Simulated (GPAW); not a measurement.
TiB2Mo, 4 atoms in the cell. Symmetry: Amm2, No. 38, orthorhombic system. Conventional cell: a = 3.076 Å, b = 3.171 Å, c = 8.426 Å, α = 90.00°, β = 90.00°, γ = 90.00°. Mo (site symmetry mm2) is surrounded by 7 B at 2.32 to 2.49 Å. Ti (site symmetry mm2) has 7 B at 2.33 to 2.47 Å as nearest neighbours. B (site symmetry mm2) is surrounded by 2 B at 1.84 Å. B (site symmetry mm2) is surrounded by 2 B at 1.84 Å. The cell comes from a database or a generator and needn't be the stable form of this composition.

```yaml
Program: GPAW 26.7.0
Task: single point
Functional: PBEsol
Potentials_or_basis: PAW data sets generated in the run's folder for this functional
Cutoff: 600 eV
Basis: pw
k_mesh: 7 × 7 × 7
Occupations: fermi-dirac, width 0.05 eV
Spin: no spin polarisation
Maxiter: 120
Convergence: default
```

Potentials or basis: PAW data sets generated in the run's folder for this functional, pw.

Run with:

```sh
$ gpaw-setup -f PBEsol B Mo Ti
$ OMP_NUM_THREADS=1 python run.py
```

Hardware: 1 thread of Arm Neoverse V2 (shared host).

Problem. Estimate the wall time of this run.

Solution. Run time: 73 s on 1 thread of Arm Neoverse V2, with other jobs on the host, peak memory 0.22 GiB. Counts: scf iterations 10, plane waves 1387, bands 31, k points 64.
